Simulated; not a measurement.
A run of the program:

input.yaml

```yaml
crystal:
  lattice:
    - [1.5344247749, 0.8859005568, 5.0555035516]
    - [-1.5344247749, 0.8859005568, 5.0555035516]
    - [0.0, -1.7718011137, 5.0555035516]
  atoms:
    - { symbol: W, position: [0.0, 0.0, 0.0] }
    - { symbol: Ti, position: [0.5, 0.5, 0.5] }
    - { symbol: C, position: [0.750628, 0.750628, 0.750628] }
    - { symbol: C, position: [0.249372, 0.249372, 0.249372] }
kpoints:
  mp_grid: { grid: [10, 10, 10] }
  band_path:
    path:
      - [0.0, 0.0, 0.0]
      - [0.5, 0.0, 0.0]
      - [0.5, 0.1871381754, -0.1871381754]
    npoints: 12
scf:
  occupations: { method: fermi_dirac, width: 0.05 }
hamiltonian:
  xc: pbesol
  pseudopotentials: { kind: all_electron, lapw: { basis_error: 0.002 } }
output:
  forces: true
  stress: true
  eigenvalues: true
```

Potentials or basis: all-electron LAPW, scalar-relativistic.

Launch:

```sh
$ dft run input.yaml --threads 2 --pin off --max-ram 8192MiB --backend cpu --events-out ev --progress --plain --runs-dir out
```

Hardware: 2 threads of Arm Neoverse V2, on a shared host.

Task: How long does it take, and how much memory?

Result: Wall time 42 s on 2 threads of Arm Neoverse V2 (shared host), peak memory 0.79 GiB. Counts: scf iterations 12, plane waves 525, k points 116, bands 41.
